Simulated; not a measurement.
# Al2Cl2H6N2: single points with varied inputs

How do the results and run time of Al2Cl2H6N2 respond when the settings are drawn wide?

Program: an electronic-structure code, Gaussian basis. Level of theory: the settings change from run to run. These are calculated values, not measurements.

### Step 1. The geometry

The structure was relaxed beforehand with PBE0-D4 in a triple-zeta def2 set.

SMILES `[Cl][Al@H-]1[NH2+][Al@@H-]([Cl])[NH2+]1`, 12 atoms, charge 0, spin multiplicity 1.

Atoms are counted from 1 here; the program's logs count them from 0.

Bond lengths: Cl1–Al2 2.120 Å, Al2–N3 1.943 Å, Al2–N6 1.943 Å, Al2–H7 1.579 Å, N3–Al4 1.943 Å, N3–H8 1.016 Å, N3–H9 1.014 Å, Al4–Cl5 2.120 Å, Al4–N6 1.943 Å, Al4–H10 1.579 Å, N6–H11 1.016 Å, N6–H12 1.014 Å. Angles: Cl1–Al2–N3 108.7°, Cl1–Al2–N6 108.7°, Cl1–Al2–H7 121.2°, N3–Al2–N6 87.9°, N3–Al2–H7 112.7°, N6–Al2–H7 112.7°, Al2–N3–Al4 92.0°, Al2–N3–H8 113.3°, Al2–N3–H9 115.5°, Al4–N3–H8 113.3°, Al4–N3–H9 115.5°, H8–N3–H9 106.9°, N3–Al4–Cl5 108.7°, N3–Al4–N6 87.9°, N3–Al4–H10 112.7°, Cl5–Al4–N6 108.7°, Cl5–Al4–H10 121.2°, N6–Al4–H10 112.7° and more.

### Step 2. RPA/STO-3G

This run has atoms shaken by 0.15 Å.

The input, in.yaml:

```yaml
crystal:
  periodic: [false, false, false]
  atoms:
    - {symbol: Cl, position_ang: [-1.903601, -1.712763, 1.733557]}
    - {symbol: Al, position_ang: [-0.151829, -1.005860, 0.073598]}
    - {symbol: N, position_ang: [0.497815, 0.391052, 0.904212]}
    - {symbol: Al, position_ang: [0.100585, 1.100188, -0.537434]}
    - {symbol: Cl, position_ang: [-0.834887, 2.648446, -0.261815]}
    - {symbol: N, position_ang: [-0.200856, -0.520445, -1.442004]}
    - {symbol: H, position_ang: [1.260597, -2.408609, 0.384979]}
    - {symbol: H, position_ang: [0.099454, 0.714580, 1.964015]}
    - {symbol: H, position_ang: [1.636423, 0.319662, 1.493595]}
    - {symbol: H, position_ang: [1.682374, 1.795662, -1.294851]}
    - {symbol: H, position_ang: [-1.509575, -0.427896, -1.558542]}
    - {symbol: H, position_ang: [0.071427, -0.949334, -1.767691]}
basis:
  gaussian: {orbitals: STO-3G}
hamiltonian: {xc: {name: HF}}
correlation: {method: rpa}
```

The run is started by

```
> dft run in.yaml --threads 4 --pin off --events-out ev --progress --plain --max-ram 11315MiB
```

Log:

```text
Functional definition: HF
  name "HF"
  cite "Fock, Z. Phys. 61, 126 (1930) doi:10.1007/BF01340294"
  parent pbe
  exchange = exact_x
  correlation = 0
615 factors; integrals over basis functions are off by at most 6.9e-5 eV
mean field evaluation 1: about -40746.4892 eV, gradient 2.8e1 eV
mean field evaluation 2: about -40746.5524 eV, gradient 2.8e1 eV
mean field evaluation 4: about -40750.7409 eV, gradient 2.1e0 eV
mean field evaluation 8: about -40750.7644 eV, gradient 1.3e-4 eV
mean field -40750.76444341 eV, -1497.5629714350 hartree, gradient 1.8e-6 eV, S^2 0.000000; 0 other end points of the search recorded, 0 dependent functions left out
22 core orbitals not correlated: weight in the atoms' cores, before any rotation towards them, 0.999 or more for the frozen orbitals, at most 0.000 for the correlated occupied ones
reference -40750.76444341 eV, -1497.5629714350 hartree; 18, 18 occupied and 12, 12 virtual orbitals, 615 factors
Total energy: -40757.43668394 eV, -1497.8081717521 hartree
```

Wall time 0.25 s (4 threads of Arm Neoverse V2, shared host).

### Step 3. HF/cc-pVTZ-DK

Set apart from the defaults: multiplicity 3, atoms shaken by 0.08 Å.

The input, in.yaml:

```yaml
crystal:
  periodic: [false, false, false]
  atoms:
    - {symbol: Cl, position_ang: [-1.588218, -1.764825, 1.570606]}
    - {symbol: Al, position_ang: [0.023201, -1.445269, 0.458257]}
    - {symbol: N, position_ang: [0.727773, 0.432416, 1.158889]}
    - {symbol: Al, position_ang: [0.354624, 1.258551, -0.736618]}
    - {symbol: Cl, position_ang: [-1.439649, 2.658255, -0.505318]}
    - {symbol: N, position_ang: [-0.530925, -0.523055, -1.195505]}
    - {symbol: H, position_ang: [1.192061, -2.359328, 0.293755]}
    - {symbol: H, position_ang: [0.128887, 0.717602, 1.807913]}
    - {symbol: H, position_ang: [1.684658, 0.378115, 1.248703]}
    - {symbol: H, position_ang: [1.485495, 1.743561, -1.284254]}
    - {symbol: H, position_ang: [-1.606818, -0.532922, -1.248769]}
    - {symbol: H, position_ang: [-0.269534, -0.875445, -1.781802]}
basis:
  gaussian: {orbitals: cc-pVTZ-DK}
magnetization: {spin_polarized: true, initial_magnetization: 2}
hamiltonian: {xc: {name: HF}}
```

Launched as before.

Log, cut to the lines that bear on the results:

```text
Functional definition: HF
  name "HF"
  cite "Fock, Z. Phys. 61, 126 (1930) doi:10.1007/BF01340294"
  parent pbe
[...]
2262 factors; their error is unknown
[...]
mean field -41332.84411703 eV, -1518.9540048930 hartree, gradient 3.3e-6 eV, S^2 2.011114; 2 other end points of the search recorded, 0 dependent functions left out
reference -41332.84411703 eV, -1518.9540048930 hartree; 41, 39 occupied and 239, 241 virtual orbitals, 2262 factors
Total energy: -41332.84411703 eV, -1518.9540048930 hartree
Relativity: scalar
```

It took 84 s on 4 threads of Arm Neoverse V2, shared host; peak memory 2.1 GiB.

⟨S²⟩ 2.011.

### Step 4. RPBE/x2c-TZVPPall

This run has atoms shaken by 0.08 Å, D4 dispersion, the search for lower states set to full.

The input, in.yaml:

```yaml
crystal:
  periodic: [false, false, false]
  atoms:
    - {symbol: Cl, position_ang: [-1.762628, -1.717728, 1.695716]}
    - {symbol: Al, position_ang: [-0.066602, -1.099426, 0.602291]}
    - {symbol: N, position_ang: [0.593048, 0.361820, 1.053317]}
    - {symbol: Al, position_ang: [0.149392, 1.220774, -0.648864]}
    - {symbol: Cl, position_ang: [-1.378838, 2.599910, -0.223971]}
    - {symbol: N, position_ang: [-0.602837, -0.439646, -1.264712]}
    - {symbol: H, position_ang: [1.220642, -2.467028, 0.253344]}
    - {symbol: H, position_ang: [0.022564, 0.821321, 1.860335]}
    - {symbol: H, position_ang: [1.652347, 0.249179, 1.524847]}
    - {symbol: H, position_ang: [1.604343, 1.672469, -1.354406]}
    - {symbol: H, position_ang: [-1.516649, -0.357148, -1.425897]}
    - {symbol: H, position_ang: [-0.108006, -0.896040, -1.919558]}
basis:
  gaussian: {orbitals: x2c-TZVPPall}
hamiltonian: {xc: {name: RPBE}, dispersion: d4}
scf: {lower_state_search: full}
```

Same command.

Log:

```text
Functional definition: RPBE
  name "RPBE"
  cite "Hammer, Hansen & Nørskov, Phys. Rev. B 59, 7413 (1999) doi:10.1103/PhysRevB.59.7413"
  cite "Perdew, Burke & Ernzerhof, Phys. Rev. Lett. 77, 3865 (1996) doi:10.1103/PhysRevLett.77.3865"
  parameter kappa = 0.804
  parameter beta = 0.06672455060314922
  exchange = rpbe_x(kappa = kappa, mu = beta*pi^2/3)
  correlation = pbe_c(beta = beta)
1792 factors; their error is unknown
mean field evaluation 1: about -41407.1038 eV, gradient 9.8e1 eV
mean field evaluation 2: about -41359.2677 eV, gradient 1.6e2 eV
mean field evaluation 4: about -41424.3687 eV, gradient 1.4e1 eV
mean field evaluation 8: about -41424.7966 eV, gradient 1.3e-1 eV
mean field evaluation 16: about -41424.7731 eV, gradient 3.7e-4 eV
mean field -41424.77305566 eV, -1522.3323310760 hartree, gradient 8.2e-5 eV, S^2 0.000000; 0 other end points of the search recorded, 0 dependent functions left out
reference -41424.77310950 eV, -1522.3323330544 hartree; 40, 40 occupied and 274, 274 virtual orbitals, 1792 factors
Total energy: -41425.93729393 eV, -1522.3751160432 hartree
Relativity: scalar
```

Wall time 3.3 s (4 threads of Arm Neoverse V2, shared host).

### Step 5. PBEsol/def2-SVP

Set apart from the defaults: unrestricted orbitals, atoms shaken by 0.08 Å, relativity set to scalar.

The input, in.yaml:

```yaml
crystal:
  periodic: [false, false, false]
  atoms:
    - {symbol: Cl, position_ang: [-1.828495, -1.644929, 1.632291]}
    - {symbol: Al, position_ang: [-0.029833, -1.422084, 0.428895]}
    - {symbol: N, position_ang: [0.682021, 0.227135, 0.847804]}
    - {symbol: Al, position_ang: [0.174171, 1.184618, -0.721740]}
    - {symbol: Cl, position_ang: [-1.300940, 2.646565, -0.280521]}
    - {symbol: N, position_ang: [-0.579851, -0.530326, -1.137017]}
    - {symbol: H, position_ang: [1.097841, -2.453700, 0.311437]}
    - {symbol: H, position_ang: [0.087587, 0.821731, 1.768291]}
    - {symbol: H, position_ang: [1.688173, 0.496640, 1.285320]}
    - {symbol: H, position_ang: [1.614918, 1.640265, -1.440706]}
    - {symbol: H, position_ang: [-1.527217, -0.429014, -1.309638]}
    - {symbol: H, position_ang: [-0.141346, -0.881594, -1.916484]}
basis:
  gaussian: {orbitals: def2-SVP}
magnetization: {spin_polarized: true, initial_magnetization: 0}
hamiltonian: {xc: {name: PBEsol}, pseudopotentials: {relativity: scalar}}
```

Same command.

Log:

```text
Functional definition: PBEsol
  name "PBEsol"
  cite "Perdew et al., Phys. Rev. Lett. 100, 136406 (2008) doi:10.1103/PhysRevLett.100.136406"
  cite "Perdew, Burke & Ernzerhof, Phys. Rev. Lett. 77, 3865 (1996) doi:10.1103/PhysRevLett.77.3865"
  parent pbesol
  exchange = pbesol_x
  correlation = pbesol_c
1468 factors; their error is unknown
mean field evaluation 1: about -41289.2423 eV, gradient 5.9e1 eV
mean field evaluation 2: about -41245.5122 eV, gradient 1.1e2 eV
mean field evaluation 4: about -41302.9302 eV, gradient 7.9e0 eV
mean field evaluation 8: about -41303.2430 eV, gradient 1.7e-1 eV
mean field evaluation 16: about -41303.1596 eV, gradient 1.8e-4 eV
mean field -41303.15962404 eV, -1517.8631198964 hartree, gradient 6.4e-5 eV, S^2 0.000000; 0 other end points of the search recorded, 0 dependent functions left out
reference -41303.15966996 eV, -1517.8631215840 hartree; 40, 40 occupied and 90, 90 virtual orbitals, 1468 factors
Total energy: -41303.15966996 eV, -1517.8631215840 hartree
Relativity: scalar
```

It took 2.3 s on 4 threads of Arm Neoverse V2, shared host.

⟨S²⟩ 0.000.

### Step 6. PBEsol/aug-cc-pVDZ

This run has charge +1, multiplicity 2, restricted open-shell orbitals, a point charge of 1.00 e beside it, D3(BJ) with three-body dispersion, relativity set to scalar.

The input, in.yaml:

```yaml
crystal:
  periodic: [false, false, false]
  atoms:
    - {symbol: Cl, position_ang: [-1.769441, -1.764962, 1.606826]}
    - {symbol: Al, position_ang: [-0.013856, -1.307346, 0.510368]}
    - {symbol: N, position_ang: [0.657545, 0.416994, 1.103360]}
    - {symbol: Al, position_ang: [0.232309, 1.246601, -0.601521]}
    - {symbol: Cl, position_ang: [-1.345802, 2.631026, -0.307168]}
    - {symbol: N, position_ang: [-0.527221, -0.453259, -1.157800]}
    - {symbol: H, position_ang: [1.132775, -2.376287, 0.320833]}
    - {symbol: H, position_ang: [0.134313, 0.806327, 1.881842]}
    - {symbol: H, position_ang: [1.636773, 0.436973, 1.366027]}
    - {symbol: H, position_ang: [1.519795, 1.638949, -1.427209]}
    - {symbol: H, position_ang: [-1.532283, -0.417876, -1.299121]}
    - {symbol: H, position_ang: [-0.124916, -0.857151, -1.996437]}
basis:
  gaussian: {orbitals: aug-cc-pVDZ, point_charges: [{charge: 1.00, position_ang: [5.576, 0.096, 0.658]}]}
total_charge: 1
magnetization: {spin_polarized: false, initial_magnetization: 1}
hamiltonian: {xc: {name: PBEsol}, dispersion: d3bjatm, pseudopotentials: {relativity: scalar}}
output: {forces: true}
```

Launched as before.

Log, cut to the lines that bear on the results:

```text
Functional definition: PBEsol
  name "PBEsol"
  cite "Perdew et al., Phys. Rev. Lett. 100, 136406 (2008) doi:10.1103/PhysRevLett.100.136406"
  cite "Perdew, Burke & Ernzerhof, Phys. Rev. Lett. 77, 3865 (1996) doi:10.1103/PhysRevLett.77.3865"
  parent pbesol
[...]
2158 factors; their error is unknown
[...]
mean field -41307.10195046 eV, -1518.0079977201 hartree, gradient 5.5e-6 eV, S^2 0.750000; 10 other end points of the search recorded, 0 dependent functions left out
[...]
reference -41307.10203373 eV, -1518.0080007800 hartree; 40, 39 occupied and 168, 169 virtual orbitals, 2158 factors
Total energy: -41307.27622670 eV, -1518.0144022539 hartree
Relativity: scalar
Atom 0 at    -1.769441    -1.764962     1.606826 Å, force    -0.253016    -0.094547     0.183634 eV/Å
Atom 1 at    -0.013856    -1.307346     0.510368 Å, force    -0.427338    -0.042624     0.032540 eV/Å
Atom 2 at     0.657545     0.416994     1.103360 Å, force     0.113328    -0.171276    -0.392026 eV/Å
Atom 3 at     0.232309     1.246601    -0.601521 Å, force    -0.406530     0.120910    -0.055946 eV/Å
Atom 4 at    -1.345802     2.631026    -0.307168 Å, force    -0.219815     0.233316     0.041301 eV/Å
Atom 5 at    -0.527221    -0.453259    -1.157800 Å, force     0.414766     0.125630     0.376865 eV/Å
Atom 6 at     1.132775    -2.376287     0.320833 Å, force     0.394916    -0.301993    -0.045766 eV/Å
Atom 7 at     0.134313     0.806327     1.881842 Å, force    -0.345860     0.326118     0.682104 eV/Å
Atom 8 at     1.636773     0.436973     1.366027 Å, force     0.520077     0.074590     0.332989 eV/Å
Atom 9 at     1.519795     1.638949    -1.427209 Å, force     0.428131     0.094586    -0.203483 eV/Å
Atom 10 at    -1.532283    -0.417876    -1.299121 Å, force    -0.812513    -0.020406    -0.220608 eV/Å
Atom 11 at    -0.124916    -0.857151    -1.996437 Å, force     0.192063    -0.337208    -0.729748 eV/Å
Dipole moment:     0.281234    -0.198240    -0.283227 e Å
```

Run time: 43 s. Hardware: 4 threads of Arm Neoverse V2, shared host; peak memory 1 GiB.

Largest force 0.842 eV/Å.

(Part 1 of 2 ends here.)
